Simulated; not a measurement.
## MgSi: the effect of functional

MgSi:

```xyz
2
Lattice="2.9084 0.0000 0.0000 0.0000 2.9084 0.0000 0.0000 0.0000 4.1034" Properties=species:S:1:pos:R:3 pbc="T T T"
Si    1.4542    1.4542    2.0517
Mg    0.0000    0.0000    0.0000
```

The cell comes from a database or a generator and needn't be the stable form of this composition.

Alike in all runs:

* Program: an electronic-structure code
* Task: band structure
* Potentials or basis: all-electron LAPW, scalar-relativistic
* Basis error allowed: 0.001 eV/atom
* k mesh: 9 × 9 × 7
* Occupations: fermi-dirac, width 0.05 eV
* Spin: no spin polarisation

```tsv
functional	cutoff	pressure (GPa)
PBEsol	139 eV (chosen from the basis error)	-1.5
LDA	140 eV (chosen from the basis error)	?
r2SCAN	139 eV (chosen from the basis error)	-1.2
```

Task: What does the run with functional LDA give?

Result: Pressure -3.2 GPa.

Wall time of the runs with 2 atoms in the input: LDA band structure, 4.8 s; PBEsol band structure, 5 s; r2SCAN band structure, 6.5 s. They ran on one thread of Arm Neoverse V1. This isn't a like-for-like benchmark. The hosts were shared, and the program was a development build.
